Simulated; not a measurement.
# Sc4AlAs: from a guess to a relaxed structure, part 3 of 3

Aim: relax a trial structure of Sc4AlAs and see where it ends.

DFT PBE, scalar-relativistic, plane waves, PAW. Earlier steps stand in the parts before.

### 5 Final relaxation

The end of the coarse run is made exact in the group found at a tolerance of 0.06 Å and reduced to its primitive cell.

The input, input.yaml:

```yaml
crystal:
  lattice:
    - [4.6399544264, 0.0, 0.0]
    - [0.0, 4.6399544264, 0.0]
    - [0.0, 0.0, 6.4666656498]
  atoms:
    - { symbol: Sc, position: [0.5, 0.0, 0.7506473059] }
    - { symbol: Sc, position: [0.0, 0.5, 0.2493526941] }
    - { symbol: Sc, position: [0.5, 0.0, 0.2493526941] }
    - { symbol: Sc, position: [0.0, 0.5, 0.7506473059] }
    - { symbol: Al, position: [0.0, 0.0, 0.0] }
    - { symbol: As, position: [0.5, 0.5, 0.5] }
basis:
  ecutwfc: 420
kpoints:
  mp_grid: { grid: [8, 8, 6] }
hamiltonian:
  xc: pbe
scf:
  occupations: { method: gaussian, width: 0.1 }
output:
  forces: true
  stress: true
  eigenvalues: true
relax:
  adjacent_minimum: "off"
  f_tol: 0.01
  max_steps: 80
  cell: { stress_tol: 0.05 }
```

On the command line:

```console
dft run input.yaml --threads 1 --pin off --max-ram 2560MiB --backend cpu --events-out ev --progress --plain --runs-dir out
```

Standard output:

```text
Warning: RAYON_NUM_THREADS=1 ignored (pool sized by the plan → 1); use --threads N
Engine: dft, x86_64-unknown-linux-gnu
Pseudopotentials: kind: paw
Pseudopotential: Sc, paw, valence charge 11, recommended cutoff 420 eV (normal), Sc.paw
Pseudopotential: Al, paw, valence charge 3, recommended cutoff 420 eV (normal), Al.paw
Pseudopotential: As, paw, valence charge 15, recommended cutoff 420 eV (normal), As.paw
Functional definition: PBE
  parameter kappa = 0.804
  parameter beta = 0.06672455060314922
  exchange = pbe_x(kappa = kappa, mu = beta*pi^2/3)
  correlation = pbe_c(beta = beta)
Crystal: 6 atoms, lattice volume = 139.222 Å³
Basis set: ecut = 420 eV, 2733 PW (Γ), exchange–correlation on 64×64×90 points (8 copies of the dense FFT grid, shifted against one another)
Bands: 38, of which v1, the nominal top of the filled ones, is band 31 counted from 1 (30 counted from 0)
Symmetry: 16 space group operations
Space group: P4/mmm (ITA 123), of the structure as read, at distance tolerance 5.2e-5 Å
k-points: 60 of 384
Non-local potential: Sc, projectors of the file, l = 0: 3, l = 1: 2, l = 2: 3, l = 3: 1
Non-local potential: Al, projectors of the file, l = 0: 2, l = 1: 2, l = 2: 1
Non-local potential: As, projectors of the file, l = 0: 2, l = 1: 2, l = 2: 3, l = 3: 1
PAW form: soft (Blöchl's): semilocal exchange-correlation on the pseudo side does not see the compensation charge
PAW one-centre angular grid: Sc, 590 points (default); XC on 64 Gauss nodes
PAW one-centre angular grid: Al, 110 points (default); XC on 64 Gauss nodes
PAW one-centre angular grid: As, 590 points (default); XC on 64 Gauss nodes
Initial density: superposition of atomic densities (neutral atoms: chi_scale 0, normalization atom), corrected by the library's trained network
Initial wavefunctions: pseudopotential atomic-orbital guess
Functional: x = pbe(κ = 0.804, μ = 0.2195149727645171), c = pbe(β = 0.06672455060314922)
SCF iter   1: F=—  HF=-13939.472639 eV  |F-HF|=—  |Δ(HF+E_count)|=         —  Δρ=2.27e-3  dr2=1.56e-2  ethr=1.77e-3  ⟨swp⟩=6.1  Hψ=9168  notcnv=0
preconditioner: auto → Kerker (q_TF=auto, 2.384 Å⁻¹)  [metal: Δε(μ)=0.004 eV  Ē_g=4.236 eV  σ=0.100 eV  W_gap=0.02  n_scr=36 (ndim 8)  ℏωp=14.1 eV  f_vac=0.000  D(μ)=5.73/eV (n_scr^D=48)]
SCF iter   2: F=—  HF=-13939.470193 eV  |F-HF|=—  |Δ(HF+E_count)|=   2.45e-3  Δρ=1.35e-3  dr2=6.94e-3  ethr=2.52e-5  ⟨swp⟩=1.9  Hψ=2908  notcnv=0
SCF iter   3: F=—  HF=-13939.469272 eV  |F-HF|=—  |Δ(HF+E_count)|=   9.20e-4  Δρ=3.00e-4  dr2=2.79e-4  ethr=1.12e-5  ⟨swp⟩=2.0  Hψ=2773  notcnv=0
SCF iter   4: F=—  HF=-13939.469218 eV  |F-HF|=—  |Δ(HF+E_count)|=   5.47e-5  Δρ=1.04e-4  dr2=3.45e-5  ethr=4.49e-7  ⟨swp⟩=2.1  Hψ=2833  notcnv=0
SCF iter   5: F=—  HF=-13939.469062 eV  |F-HF|=—  |Δ(HF+E_count)|=   1.55e-4  Δρ=3.16e-5  dr2=2.19e-6  ethr=5.56e-8  ⟨swp⟩=2.0  Hψ=2775  notcnv=0
SCF iter   6: F=—  HF=-13939.469062 eV  |F-HF|=—  |Δ(HF+E_count)|=   1.54e-7  Δρ=1.04e-5  dr2=2.66e-7  ethr=3.53e-9  ⟨swp⟩=2.0  Hψ=3879  notcnv=0
SCF iter   7: F=-13939.469062 eV  HF=-13939.469062 eV  |F-HF|=8.12e-8  |Δ(HF+E_count)|=   3.04e-8  Δρ=4.67e-6  dr2=5.09e-8  ethr=1.61e-10  ⟨swp⟩=8.0  Hψ=8393  notcnv=0
SCF 1 converged in 7 iterations: F = -13939.469062 eV  dr2 = 5.09e-8
relax step   1: F+E_penalty+E_count = -13939.46906220 eV  Δ(F+E_penalty+E_count) = +0.000e0 eV  max|allowed force component| = 2.435e-2 eV/Å  Δτ_max = 0.0000 Å  P = +0.112 GPa  Ω = 139.222 Å³  (7 SCF iters, dr2 threshold 1.00e-7 eV, accepted)
Crystal: 6 atoms, lattice volume = 139.619 Å³
Basis set: ecut = 420 eV, 2725 PW (Γ), exchange–correlation on 64×64×90 points (8 copies of the dense FFT grid, shifted against one another)
Initial density: handed on by an earlier stage of this run
Initial wavefunctions: those handed on with the density
iter 1 solved again at ethr=4.18e-6 eV; its pass at ethr=3.10e-3 eV (dr2=2.59e-3 eV) is discarded
SCF iter   1: F=—  HF=-13939.470316 eV  |F-HF|=—  |Δ(HF+E_count)|=         —  Δρ=6.84e-4  dr2=2.72e-3  ethr=4.18e-6  ⟨swp⟩=2.1  Hψ=11431  notcnv=0
preconditioner: auto → Kerker (q_TF=auto, 2.383 Å⁻¹)  [metal: Δε(μ)=0.025 eV  Ē_g=4.232 eV  σ=0.100 eV  W_gap=0.14  n_scr=36 (ndim 8)  ℏωp=14.1 eV  f_vac=0.000  D(μ)=5.67/eV (n_scr^D=36)]
SCF iter   2: F=—  HF=-13939.469986 eV  |F-HF|=—  |Δ(HF+E_count)|=   3.30e-4  Δρ=4.22e-4  dr2=1.24e-3  ethr=4.18e-6  ⟨swp⟩=1.0  Hψ=2281  notcnv=0
SCF iter   3: F=—  HF=-13939.469704 eV  |F-HF|=—  |Δ(HF+E_count)|=   2.83e-4  Δρ=8.56e-5  dr2=4.55e-5  ethr=2.00e-6  ⟨swp⟩=2.0  Hψ=2831  notcnv=0
SCF iter   4: F=—  HF=-13939.469563 eV  |F-HF|=—  |Δ(HF+E_count)|=   1.41e-4  Δρ=4.59e-5  dr2=6.78e-6  ethr=7.34e-8  ⟨swp⟩=2.0  Hψ=3912  notcnv=0
SCF iter   5: F=—  HF=-13939.469560 eV  |F-HF|=—  |Δ(HF+E_count)|=   2.48e-6  Δρ=2.04e-5  dr2=1.09e-6  ethr=1.09e-8  ⟨swp⟩=2.0  Hψ=3914  notcnv=0
SCF iter   6: F=-13939.469560 eV  HF=-13939.469560 eV  |F-HF|=6.78e-8  |Δ(HF+E_count)|=   1.52e-7  Δρ=6.13e-6  dr2=1.41e-7  ethr=6.45e-10  ⟨swp⟩=6.5  Hψ=8385  notcnv=0
SCF 2 converged in 6 iterations: F = -13939.469560 eV  dr2 = 1.41e-7
relax step   2: F+E_penalty+E_count = -13939.46955993 eV  Δ(F+E_penalty+E_count) = -4.977e-4 eV  max|allowed force component| = 2.497e-2 eV/Å  Δτ_max = 0.0068 Å  P = -0.075 GPa  Ω = 139.619 Å³  energy of the carried Pulay correction = -7.021e-5 eV  (6 SCF iters, dr2 threshold 4.00e-7 eV, accepted)
Crystal: 6 atoms, lattice volume = 139.472 Å³
iter 1 solved again at ethr=9.58e-7 eV; its pass at ethr=3.10e-3 eV (dr2=5.94e-4 eV) is discarded
SCF iter   1: F=—  HF=-13939.470253 eV  |F-HF|=—  |Δ(HF+E_count)|=         —  Δρ=3.00e-4  dr2=6.33e-4  ethr=9.58e-7  ⟨swp⟩=2.0  Hψ=10453  notcnv=0
preconditioner: auto → Kerker (q_TF=auto, 2.383 Å⁻¹)  [metal: Δε(μ)=0.021 eV  Ē_g=4.231 eV  σ=0.100 eV  W_gap=0.12  n_scr=36 (ndim 8)  ℏωp=14.1 eV  f_vac=0.000  D(μ)=5.67/eV (n_scr^D=40)]
SCF iter   2: F=—  HF=-13939.470180 eV  |F-HF|=—  |Δ(HF+E_count)|=   7.33e-5  Δρ=1.87e-4  dr2=2.89e-4  ethr=9.58e-7  ⟨swp⟩=1.1  Hψ=2283  notcnv=0
SCF iter   3: F=—  HF=-13939.470114 eV  |F-HF|=—  |Δ(HF+E_count)|=   6.62e-5  Δρ=4.10e-5  dr2=1.16e-5  ethr=4.66e-7  ⟨swp⟩=2.0  Hψ=2831  notcnv=0
SCF iter   4: F=—  HF=-13939.469971 eV  |F-HF|=—  |Δ(HF+E_count)|=   1.42e-4  Δρ=2.37e-5  dr2=1.65e-6  ethr=1.87e-8  ⟨swp⟩=2.0  Hψ=3913  notcnv=0
SCF iter   5: F=—  HF=-13939.469971 eV  |F-HF|=—  |Δ(HF+E_count)|=   5.11e-7  Δρ=9.91e-6  dr2=2.68e-7  ethr=2.66e-9  ⟨swp⟩=2.0  Hψ=3917  notcnv=0
SCF iter   6: F=-13939.469971 eV  HF=-13939.469971 eV  |F-HF|=2.08e-8  |Δ(HF+E_count)|=   4.18e-8  Δρ=3.14e-6  dr2=3.89e-8  ethr=1.89e-10  ⟨swp⟩=5.2  Hψ=7517  notcnv=0
SCF 3 converged in 6 iterations: F = -13939.469971 eV  dr2 = 3.89e-8
relax step   3: F+E_penalty+E_count = -13939.46997089 eV  Δ(F+E_penalty+E_count) = -4.110e-4 eV  max|allowed force component| = 8.684e-4 eV/Å  Δτ_max = 0.0036 Å  P = -0.006 GPa  Ω = 139.472 Å³  energy of the carried Pulay correction = -4.425e-5 eV  (6 SCF iters, dr2 threshold 1.17e-7 eV, accepted)
Initial wavefunctions: pseudopotential atomic-orbital guess (no wavefunctions were taken with the density)
iter 1 solved again at ethr=8.29e-8 eV; its pass at ethr=3.10e-3 eV (dr2=5.14e-5 eV) is discarded
SCF iter   1: F=—  HF=-13939.470155 eV  |F-HF|=—  |Δ(HF+E_count)|=         —  Δρ=7.20e-6  dr2=5.38e-8  ethr=8.29e-8  ⟨swp⟩=3.6  Hψ=14624  notcnv=0
preconditioner: auto → Kerker (q_TF=auto, 2.383 Å⁻¹)  [metal: Δε(μ)=0.022 eV  Ē_g=4.231 eV  σ=0.100 eV  W_gap=0.12  n_scr=36 (ndim 8)  ℏωp=14.1 eV  f_vac=0.000  D(μ)=5.67/eV (n_scr^D=40)]
SCF iter   2: F=—  HF=-13939.470014 eV  |F-HF|=—  |Δ(HF+E_count)|=   1.42e-4  Δρ=4.01e-6  dr2=2.73e-8  ethr=8.67e-11  ⟨swp⟩=2.8  Hψ=4321  notcnv=0
SCF iter   3: F=—  HF=-13939.470014 eV  |F-HF|=—  |Δ(HF+E_count)|=   3.55e-8  Δρ=1.97e-6  dr2=1.32e-8  ethr=4.40e-11  ⟨swp⟩=1.0  Hψ=2281  notcnv=0
SCF iter   4: F=—  HF=-13939.470014 eV  |F-HF|=—  |Δ(HF+E_count)|=   1.84e-9  Δρ=6.27e-7  dr2=9.02e-10  ethr=2.13e-11  ⟨swp⟩=2.0  Hψ=2826  notcnv=0
SCF iter   5: F=—  HF=-13939.470014 eV  |F-HF|=—  |Δ(HF+E_count)|=  9.02e-10  Δρ=2.57e-7  dr2=2.06e-10  ethr=1.46e-12  ⟨swp⟩=2.0  Hψ=2837  notcnv=0
SCF iter   6: F=—  HF=-13939.470014 eV  |F-HF|=—  |Δ(HF+E_count)|=  7.28e-12  Δρ=1.44e-7  dr2=7.64e-11  ethr=1.00e-12  ⟨swp⟩=4.8  Hψ=7003  notcnv=0
SCF iter   7: F=-13939.470014 eV  HF=-13939.470014 eV  |F-HF|=2.00e-11  |Δ(HF+E_count)|=  1.27e-11  Δρ=8.56e-8  dr2=2.80e-11  ethr=1.00e-12  ⟨swp⟩=3.9  Hψ=6214  notcnv=0
SCF 4 converged in 7 iterations: F = -13939.470014 eV  dr2 = 2.80e-11
relax step   4: F+E_penalty+E_count = -13939.47001389 eV  Δ(F+E_penalty+E_count) = -4.300e-5 eV  max|allowed force component| = 9.272e-4 eV/Å  Δτ_max = 0.0000 Å  P = -0.006 GPa  Ω = 139.472 Å³  stress off target by 8.99e-3 GPa  SCF on the basis re-selected at this cell (its energy is not comparable with the rows above)  (7 SCF iters)
basis re-selected at this cell: Δ(F+E_penalty+E_count) = -4.300e-5 eV, ΔP = +0.000 GPa vs the last step (what re-selecting the basis moved, of the pressure what is left beyond the Pulay correction that the steps carried, after the strain that the cell walked since its last selection, with what the two solves' SCF thresholds leave and, on support functions, any second-order correction that the steps lacked; it is no measure of the basis error at this ecutwfc). This SCF's stress stands 8.99e-3 GPa from its target on what of the cell is left free (relax.cell.stress_tol is 5.00e-2 GPa) and its largest allowed force component is 9.27e-4 eV/Å (relax.f_tol is 1.00e-2 eV/Å): within both
SCF converged after 7 iterations
Free energy (F): -13939.470014 eV
Harris-Foulkes:  -13939.470014 eV  (|F-HF|=2.00e-11)
Internal energy: -13939.441650 eV  (E = F + TS)
E sigma→0 (E₀):  -13939.455832 eV
Entropy (-TS):   -0.028363 eV (-4.727 meV/atom)
Fermi energy:    8.983921 eV
--- Per-component energies (eV) ---
  E_band       = -938.964606
  E_kinetic    = 1171.044297
  E_local      = -5871.736175  (includes V_loc(G=0)·N_el)
  E_nonlocal   = -325.584207
  E_hartree    = 2475.721981
  E_xc         = -536.680183
  E_vxc        = -625.431538  (∫ρ·V_xc dr)
  E_paw        = -6126.490013  (= ΣΔE_a)
  E_vpaw       = -238.701158  (= ΣTr[D̂ρ^β])
  E_aug_tail   = 0.000045  (compensation charges beyond the density's cutoff)
  E_ewald      = -4725.717395
  E_smearing   = -0.028363  (= −TS)
  E_closure    = 0.000000  (closes the sum)
  Σ components = -13939.470014   (vs F -13939.470014, Δ=0.00e0)
--- Forces (eV/Å), atoms counted from 1 ---
  atom   1  Sc     0.00000000     0.00000000    -0.00092723
  atom   2  Sc     0.00000000     0.00000000     0.00092723
  atom   3  Sc     0.00000000     0.00000000     0.00092723
  atom   4  Sc     0.00000000     0.00000000    -0.00092723
  atom   5  Al     0.00000000     0.00000000     0.00000000
  atom   6  As    -0.00000000     0.00000000     0.00000000
  max |Σ_I F_I| component: 4.16e-17 eV/Å
--- Stress (GPa, compression-positive) ---
       -0.004858       0.000000       0.000000
        0.000000      -0.004858       0.000000
        0.000000       0.000000      -0.008990
  P = ⅓ Tr σ = -0.0062 GPa (-0.062 kbar)
--- Band table (eV; the first three rows and the last of 60) ---
  k-point 0: bands = ["-40.7296", "-40.7075", "-40.6907", "-40.6698", "-26.5017", "-26.4995", "-26.4995", "-26.4863", "-26.4829", "-19.4927", "-19.4586", "-19.4586", "-19.4305", "-19.4264", "-19.4264", "-19.2558", "-19.2540", "-19.2540", "-19.2322", "-19.2322", "-19.2183", "-2.3126", "3.2791", "4.7323", "5.8563", "5.8563", "7.0949", "7.9084", "8.2712", "8.2712", "8.6064", "8.6170", "8.7061", "9.2871", "10.5865", "10.8692", "10.8692", "10.9514"]
  k-point 1: bands = ["-40.7281", "-40.7090", "-40.6893", "-40.6712", "-26.5017", "-26.4995", "-26.4995", "-26.4863", "-26.4829", "-19.4772", "-19.4565", "-19.4565", "-19.4285", "-19.4285", "-19.4165", "-19.2719", "-19.2526", "-19.2526", "-19.2337", "-19.2337", "-19.2328", "-2.3044", "3.1928", "4.8603", "5.8682", "5.8682", "6.8845", "8.0665", "8.2506", "8.2506", "8.6462", "8.6623", "8.8646", "9.2344", "10.7092", "10.7092", "10.7837", "11.2828"]
  k-point 2: bands = ["-40.7241", "-40.7130", "-40.6855", "-40.6751", "-26.5017", "-26.4995", "-26.4995", "-26.4863", "-26.4829", "-19.4510", "-19.4510", "-19.4345", "-19.4341", "-19.4341", "-19.3781", "-19.3158", "-19.2720", "-19.2486", "-19.2486", "-19.2377", "-19.2377", "-2.2879", "3.0434", "5.1447", "5.8926", "5.8926", "6.4690", "8.2074", "8.2074", "8.3971", "8.7379", "8.7584", "9.0967", "9.3263", "10.7163", "10.7163", "10.9929", "11.1402"]
  k-point 59: bands = ["-40.6994", "-40.6994", "-40.6989", "-40.6989", "-26.5018", "-26.4985", "-26.4985", "-26.4865", "-26.4827", "-19.5146", "-19.5033", "-19.4225", "-19.4183", "-19.3521", "-19.3521", "-19.3456", "-19.3456", "-19.2741", "-19.2733", "-19.1932", "-19.1916", "-1.9433", "4.4853", "5.0391", "5.0391", "6.1206", "6.9142", "6.9142", "7.7427", "8.2644", "9.0721", "9.4039", "9.4039", "9.5949", "9.5949", "10.5612", "10.5612", "10.6609"]
--- Relaxed structure (3 steps of the walk, 3 accepted, 1 SCFs on fresh bases) ---
  F+E_penalty+E_count = -13939.47001389 eV   max|allowed force component| = 9.272e-4 eV/Å   (the final SCF, on the basis selected at the relaxed cell)
  cell:  # Å, volume = 139.4721 Å³
    - [4.633895887789922, 2.1552365060288987e-35, 0.0]
    - [2.1552365060288987e-35, 4.633895887789922, 0.0]
    - [0.0, 0.0, 6.495234699315109]
  atoms:
    - { symbol: Sc, position: [0.5, -2.7023124057921736e-38, 0.750149883364408] }
    - { symbol: Sc, position: [-1.3342667503598897e-36, 0.5, 0.24985011663559212] }
    - { symbol: Sc, position: [0.5, -2.7023124057921736e-38, 0.24985011663559212] }
    - { symbol: Sc, position: [-2.0436237568803375e-36, 0.5, 0.750149883364408] }
    - { symbol: Al, position: [-5.843750577525593e-37, -2.7023124057921814e-38, 1.1177343741995139e-20] }
    - { symbol: As, position: [0.5, 0.5, 0.5] }
```

Run time: 2.3 min. Hardware: 1 thread of AMD EPYC (Zen 3), shared host; peak memory 0.58 GiB.

The steps of the relaxation:

```csv
step,energy from step 1 (eV/cell),largest force component (eV/Å),pressure (GPa),volume (Å³)
1,0.0000,0.0243,0.11,139.22
2,-0.0005,0.0250,-0.07,139.62
3,-0.0009,0.0009,-0.01,139.47
4,-0.0010,0.0009,-0.01,139.47
```

Step 1 is the start. Step 4 repeats the geometry before it on a plane-wave basis chosen anew for that cell, so its energy need not be comparable with the rows above.

|  | before | after | change |
| --- | --- | --- | --- |
| a (Å) | 4.640 | 4.634 | -0.1 % |
| b (Å) | 4.640 | 4.634 | -0.1 % |
| c (Å) | 6.467 | 6.495 | +0.4 % |
| volume (Å³/atom) | 23.20 | 23.25 | +0.2 % |
| shortest distance (Å) | 2.825 | 2.829 | +0.1 % |
| space group (0.01 Å) | P4/mmm | P4/mmm | same |

Forces and stress were held to the start's 16 operations: a distortion of lower symmetry was not tested.

### 6 Results

The summary covers parts 1 to 3. Changes of volume or cell count from the first structure of part 1.

```
                              quantity                                                                      value
symmetry at the end (tolerance 0.05 Å)                                               space group P4/mmm (No. 123)
                     conventional cell  a = 4.634 Å, b = 4.634 Å, c = 6.495 Å, α = 90.00°, β = 90.00°, γ = 90.00°
                                volume                                                              23.25 Å³/atom
              energy over the elements                                                              -0.43 eV/atom
                       gap on the mesh                                                               none (metal)
```

In words: The space group P4/mmm (No. 123) is kept, and the volume per atom grows by 52.1 % from the first guess. It lies below the elements, which doesn't yet make it stable: competing phases were not computed in this session. No finished test with a distortion of lower symmetry is shown, so the end may be a saddle point. Other magnetic orders were not searched.
